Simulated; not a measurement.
# C₂H₆ClIn: single points with varied inputs, part 2 of 2

Gaussian basis; the settings change from run to run. The steps go on from the part before.

## 7. B2PLYP/def2-SVPD

Contents of in.yaml:

```yaml
crystal:
  periodic: [false, false, false]
  atoms:
    - {symbol: C, position_ang: [-1.293291, 0.195156, 0.253025]}
    - {symbol: C, position_ang: [0.081639, -0.141550, 0.808331]}
    - {symbol: In, position_ang: [1.632154, -0.187944, -0.677468]}
    - {symbol: Cl, position_ang: [0.748419, 0.293399, -2.814020]}
    - {symbol: H, position_ang: [-2.045252, 0.204118, 1.048410]}
    - {symbol: H, position_ang: [-1.309212, 1.175163, -0.227954]}
    - {symbol: H, position_ang: [-1.616124, -0.526929, -0.499515]}
    - {symbol: H, position_ang: [0.396202, 0.580066, 1.568255]}
    - {symbol: H, position_ang: [0.088300, -1.119357, 1.299138]}
    - {symbol: H, position_ang: [3.317155, -0.472121, -0.758202]}
basis:
  gaussian: {orbitals: def2-SVPD}
hamiltonian: {xc: {name: B2PLYP}}
output: {forces: true}
```

Started as:

```console
dft run in.yaml --threads 4 --pin off --events-out ev --progress --plain --max-ram 10444MiB
```

Standard output, cut to the lines that bear on the results:

```text
Functional definition: B2PLYP
  name "B2PLYP"
  cite "Grimme, J. Chem. Phys. 124, 034108 (2006) doi:10.1063/1.2148954"
  cite "Becke, Phys. Rev. A 38, 3098 (1988) doi:10.1103/PhysRevA.38.3098"
  cite "Lee, Yang & Parr, Phys. Rev. B 37, 785 (1988) doi:10.1103/PhysRevB.37.785"
[...]
1549 factors; integrals over basis functions are off by at most 1.1e-3 eV
[...]
mean field -19845.28334718 eV, -729.3007113926 hartree, gradient 2.4e-6 eV, S^2 0.000000; 0 other end points of the search recorded, 0 dependent functions left out
11 core orbitals not correlated: weight in the atoms' cores, before any rotation towards them, 1.000 or more for the frozen orbitals, at most 0.000 for the correlated occupied ones
reference -19845.28353314 eV, -729.3007182264 hartree; 17, 17 occupied and 119, 119 virtual orbitals, 1549 factors
second order -18.38901189 eV of doubles, -0.00000000 eV of singles
[...]
Atom 0 at    -1.293291     0.195156     0.253025 Å, force    -0.083889     0.013626     0.012023 eV/Å
Atom 1 at     0.081639    -0.141550     0.808331 Å, force    -0.000605    -0.001651     0.029357 eV/Å
Atom 2 at     1.632154    -0.187944    -0.677468 Å, force     0.419008    -0.123714     0.330250 eV/Å
Atom 3 at     0.748419     0.293399    -2.814020 Å, force    -0.244122     0.134589    -0.600809 eV/Å
Atom 4 at    -2.045252     0.204118     1.048410 Å, force    -0.135772     0.001516     0.140496 eV/Å
Atom 5 at    -1.309212     1.175163    -0.227954 Å, force    -0.007422     0.186217    -0.086677 eV/Å
Atom 6 at    -1.616124    -0.526929    -0.499515 Å, force    -0.067323    -0.137104    -0.137722 eV/Å
Atom 7 at     0.396202     0.580066     1.568255 Å, force     0.043845     0.142929     0.175831 eV/Å
Atom 8 at     0.088300    -1.119357     1.299138 Å, force    -0.016918    -0.197670     0.123692 eV/Å
Atom 9 at     3.317155    -0.472121    -0.758202 Å, force     0.093197    -0.018738     0.013559 eV/Å
Dipole moment:     0.085879    -0.127067     0.733852 e Å
```

Run time: 4.1 s. Hardware: 4 threads of Intel Xeon 6975P-C, shared host; peak memory 0.59 GiB.

Largest force 0.662 eV/Å, dipole 3.60 D.

## 8. B3LYP5/x2c-TZVPPall

Edit in.yaml of step 7 so:

```diff
@@ -14,4 +14,4 @@
 basis:
-  gaussian: {orbitals: def2-SVPD}
-hamiltonian: {xc: {name: B2PLYP}}
+  gaussian: {orbitals: x2c-TZVPPall}
+hamiltonian: {xc: {name: B3LYP5}}
 output: {forces: true}
```

The command is unchanged.

Standard output, cut to the lines that bear on the results:

```text
Functional definition: B3LYP5
  name "B3LYP5"
  cite "Stephens, Devlin, Chabalowski & Frisch, J. Phys. Chem. 98, 11623 (1994) doi:10.1021/j100096a001"
  cite "Becke, Phys. Rev. A 38, 3098 (1988) doi:10.1103/PhysRevA.38.3098"
  cite "Lee, Yang & Parr, Phys. Rev. B 37, 785 (1988) doi:10.1103/PhysRevB.37.785"
  cite "Vosko, Wilk & Nusair, Can. J. Phys. 58, 1200 (1980) doi:10.1139/p80-159"
[...]
1666 factors; their error is unknown
[...]
mean field -174761.68870252 eV, -6422.3736020906 hartree, gradient 1.6e-5 eV, S^2 0.000000; 0 other end points of the search recorded, 0 dependent functions left out
[...]
reference -174761.68899865 eV, -6422.3736129728 hartree; 42, 42 occupied and 206, 206 virtual orbitals, 1666 factors
Total energy: -174761.68899865 eV, -6422.3736129728 hartree
Relativity: scalar
Atom 0 at    -1.293291     0.195156     0.253025 Å, force    -0.233389     0.054037    -0.072103 eV/Å
Atom 1 at     0.081639    -0.141550     0.808331 Å, force    -0.025450    -0.047507     0.346365 eV/Å
Atom 2 at     1.632154    -0.187944    -0.677468 Å, force     0.259972    -0.056698     0.074136 eV/Å
Atom 3 at     0.748419     0.293399    -2.814020 Å, force    -0.099522     0.066910    -0.324995 eV/Å
Atom 4 at    -2.045252     0.204118     1.048410 Å, force     0.013633     0.001828    -0.030735 eV/Å
Atom 5 at    -1.309212     1.175163    -0.227954 Å, force    -0.012730    -0.040181     0.028465 eV/Å
Atom 6 at    -1.616124    -0.526929    -0.499515 Å, force    -0.001211     0.031755     0.040348 eV/Å
Atom 7 at     0.396202     0.580066     1.568255 Å, force    -0.017986    -0.044488    -0.036923 eV/Å
Atom 8 at     0.088300    -1.119357     1.299138 Å, force     0.000779     0.054257    -0.019651 eV/Å
Atom 9 at     3.317155    -0.472121    -0.758202 Å, force     0.115905    -0.019913    -0.004908 eV/Å
Dipole moment:     0.063180    -0.117543     0.697521 e Å
```

It took 3.4 s on 4 threads of Intel Xeon 6975P-C, shared host; peak memory 0.9 GiB.

Largest force 0.351 eV/Å, dipole 3.41 D.

## 9. PBE/x2c-TZVPPall

Set apart from the defaults: charge +1, multiplicity 2, restricted open-shell orbitals, finite nuclei, a point charge of 2.00 e beside it, D3(BJ) dispersion.

Edit in.yaml of step 8 so:

```diff
@@ -14,4 +14,6 @@
 basis:
-  gaussian: {orbitals: x2c-TZVPPall}
-hamiltonian: {xc: {name: B3LYP5}}
+  gaussian: {orbitals: x2c-TZVPPall, nuclear_model: gaussian, point_charges: [{charge: 2.00, position_ang: [6.010, 0.028, -0.602]}]}
+total_charge: 1
+magnetization: {spin_polarized: false, initial_magnetization: 1}
+hamiltonian: {xc: {name: PBE}, dispersion: d3bj}
 output: {forces: true}
```

The command is unchanged.

Standard output, cut to the lines that bear on the results:

```text
Functional definition: PBE
  name "PBE"
  cite "Perdew, Burke & Ernzerhof, Phys. Rev. Lett. 77, 3865 (1996) doi:10.1103/PhysRevLett.77.3865"
  parent pbe
[...]
1564 factors; their error is unknown
[...]
mean field -174731.34512085 eV, -6421.2584960317 hartree, gradient 1.4e-5 eV, S^2 0.750000; 12 other end points of the search recorded, 0 dependent functions left out
[...]
reference -174731.34516511 eV, -6421.2584976584 hartree; 42, 41 occupied and 206, 207 virtual orbitals, 1564 factors
Total energy: -174731.55158084 eV, -6421.2660832963 hartree
Relativity: scalar
Atom 0 at    -1.293291     0.195156     0.253025 Å, force     2.000567    -0.122364    -1.407009 eV/Å
Atom 1 at     0.081639    -0.141550     0.808331 Å, force    -2.888343     0.302349     1.441923 eV/Å
Atom 2 at     1.632154    -0.187944    -0.677468 Å, force    -0.801652    -0.022801    -1.097698 eV/Å
Atom 3 at     0.748419     0.293399    -2.814020 Å, force     0.231356    -0.076868     0.305529 eV/Å
Atom 4 at    -2.045252     0.204118     1.048410 Å, force    -0.443799    -0.046435     0.752484 eV/Å
Atom 5 at    -1.309212     1.175163    -0.227954 Å, force    -0.233446     0.446430     0.257246 eV/Å
Atom 6 at    -1.616124    -0.526929    -0.499515 Å, force    -0.383432    -0.401425     0.125706 eV/Å
Atom 7 at     0.396202     0.580066     1.568255 Å, force     0.632838     0.556334    -0.149017 eV/Å
Atom 8 at     0.088300    -1.119357     1.299138 Å, force     0.442737    -0.688595    -0.351400 eV/Å
Atom 9 at     3.317155    -0.472121    -0.758202 Å, force     1.732630     0.307304     0.248387 eV/Å
Dipole moment:    -1.615766     0.031525     0.805590 e Å
```

Wall time 8.5 s (4 threads of Intel Xeon 6975P-C, shared host); peak memory 0.57 GiB.

Largest force 3.242 eV/Å.

## 10. BLYP/STO-3G

Options: charge +1, multiplicity 2, D4 dispersion, high accuracy.

Edit in.yaml of step 9 so:

```diff
@@ -14,6 +14,7 @@
 basis:
-  gaussian: {orbitals: x2c-TZVPPall, nuclear_model: gaussian, point_charges: [{charge: 2.00, position_ang: [6.010, 0.028, -0.602]}]}
+  gaussian: {orbitals: STO-3G}
 total_charge: 1
-magnetization: {spin_polarized: false, initial_magnetization: 1}
-hamiltonian: {xc: {name: PBE}, dispersion: d3bj}
+magnetization: {spin_polarized: true, initial_magnetization: 1}
+hamiltonian: {xc: {name: BLYP}, dispersion: d4}
+accuracy: high
 output: {forces: true}
```

Launched as before.

Standard output, cut to the lines that bear on the results:

```text
Functional definition: BLYP
  name "BLYP"
  cite "Becke, Phys. Rev. A 38, 3098 (1988) doi:10.1103/PhysRevA.38.3098"
  cite "Lee, Yang & Parr, Phys. Rev. B 37, 785 (1988) doi:10.1103/PhysRevB.37.785"
[...]
1043 factors; integrals over basis functions are off by at most 5.0e-9 eV
[...]
mean field -169213.72296107 eV, -6218.4896216384 hartree, gradient 2.8e-8 eV, S^2 0.751656; 3 other end points of the search recorded, 0 dependent functions left out
[...]
reference -169213.72301247 eV, -6218.4896235274 hartree; 42, 41 occupied and 10, 11 virtual orbitals, 1043 factors
Total energy: -169214.10063005 eV, -6218.5035007174 hartree
Atom 0 at    -1.293291     0.195156     0.253025 Å, force     0.090085     0.183815    -1.246526 eV/Å
Atom 1 at     0.081639    -0.141550     0.808331 Å, force     1.209332    -0.152413    -0.390888 eV/Å
Atom 2 at     1.632154    -0.187944    -0.677468 Å, force     0.549930     0.037508    -0.879134 eV/Å
Atom 3 at     0.748419     0.293399    -2.814020 Å, force     0.267832    -0.192919     0.954168 eV/Å
Atom 4 at    -2.045252     0.204118     1.048410 Å, force    -0.483312    -0.055718     0.894174 eV/Å
Atom 5 at    -1.309212     1.175163    -0.227954 Å, force    -0.112677     0.767741    -0.128749 eV/Å
Atom 6 at    -1.616124    -0.526929    -0.499515 Å, force    -0.363332    -0.606675    -0.346729 eV/Å
Atom 7 at     0.396202     0.580066     1.568255 Å, force     0.433524     0.693633     0.421985 eV/Å
Atom 8 at     0.088300    -1.119357     1.299138 Å, force     0.148442    -0.897206     0.171675 eV/Å
Atom 9 at     3.317155    -0.472121    -0.758202 Å, force    -1.739824     0.222234     0.550025 eV/Å
Dipole moment:     0.035075    -0.108673     0.670384 e Å
```

Run time: 2.1 s. Hardware: 4 threads of Intel Xeon 6975P-C, shared host; peak memory 0.25 GiB.

Largest force 1.838 eV/Å, ⟨S²⟩ 0.752.

## 11. The runs in one table

```tsv
level	charge	multiplicity	geometry	functions	energy (eV)	time
r2SCAN50/def2-TZVPD	0	1	relaxed	230	-19868.319	2.6 s
r2SCAN50/def2-SVPD	0	1	shaken	147	-19855.498	1.5 s
wPBEh/STO-3G	-1	2	relaxed	52	-169209.368	0.7 s
B3LYP/ANO-RCC-VTZP	0	1	shaken	246	-174765.945	4.2 s
PBE-QIDH/def2-SVP	0	1	relaxed	102	-19845.855	6.5 s
B2PLYP/def2-SVPD	0	1	relaxed	147	-19850.249	4.1 s
B3LYP5/x2c-TZVPPall	0	1	relaxed	248	-174761.689	3.4 s
PBE/x2c-TZVPPall	1	2	relaxed, point charge	248	-174731.552	8.5 s
BLYP/STO-3G	1	2	relaxed	52	-169214.101	2.1 s
```

## 12. What came out

This closing draws on all 2 parts.

```
                                         quantity                    value
                                             runs                        9
                                         quickest      wPBEh/STO-3G, 0.7 s
                                          slowest  PBE/x2c-TZVPPall, 8.5 s
spread of total energies, same state and geometry              154915.8 eV
                  dipole, same state and geometry           3.38 to 3.60 D
```

What this shows: Run time spans a factor of 12, from wPBEh/STO-3G to PBE/x2c-TZVPPall. The jobs differ in tasks and options as well as level. Total energies at one charge and spin differ by 154916 eV between levels, so only differences within one level mean anything. Some of these runs are scalar-relativistic and others not, which shifts the totals of all-electron atoms past neon by several eV an atom and more; core potentials, where a basis has them, take the core out of the total altogether. At the PBE0-D4/def2-TZVP geometry and in the same state, the sound runs without point charges leave forces up to 0.66 eV/Å (B2PLYP/def2-SVPD). At that geometry and state the dipole changes by 7 % between the lowest and highest value.
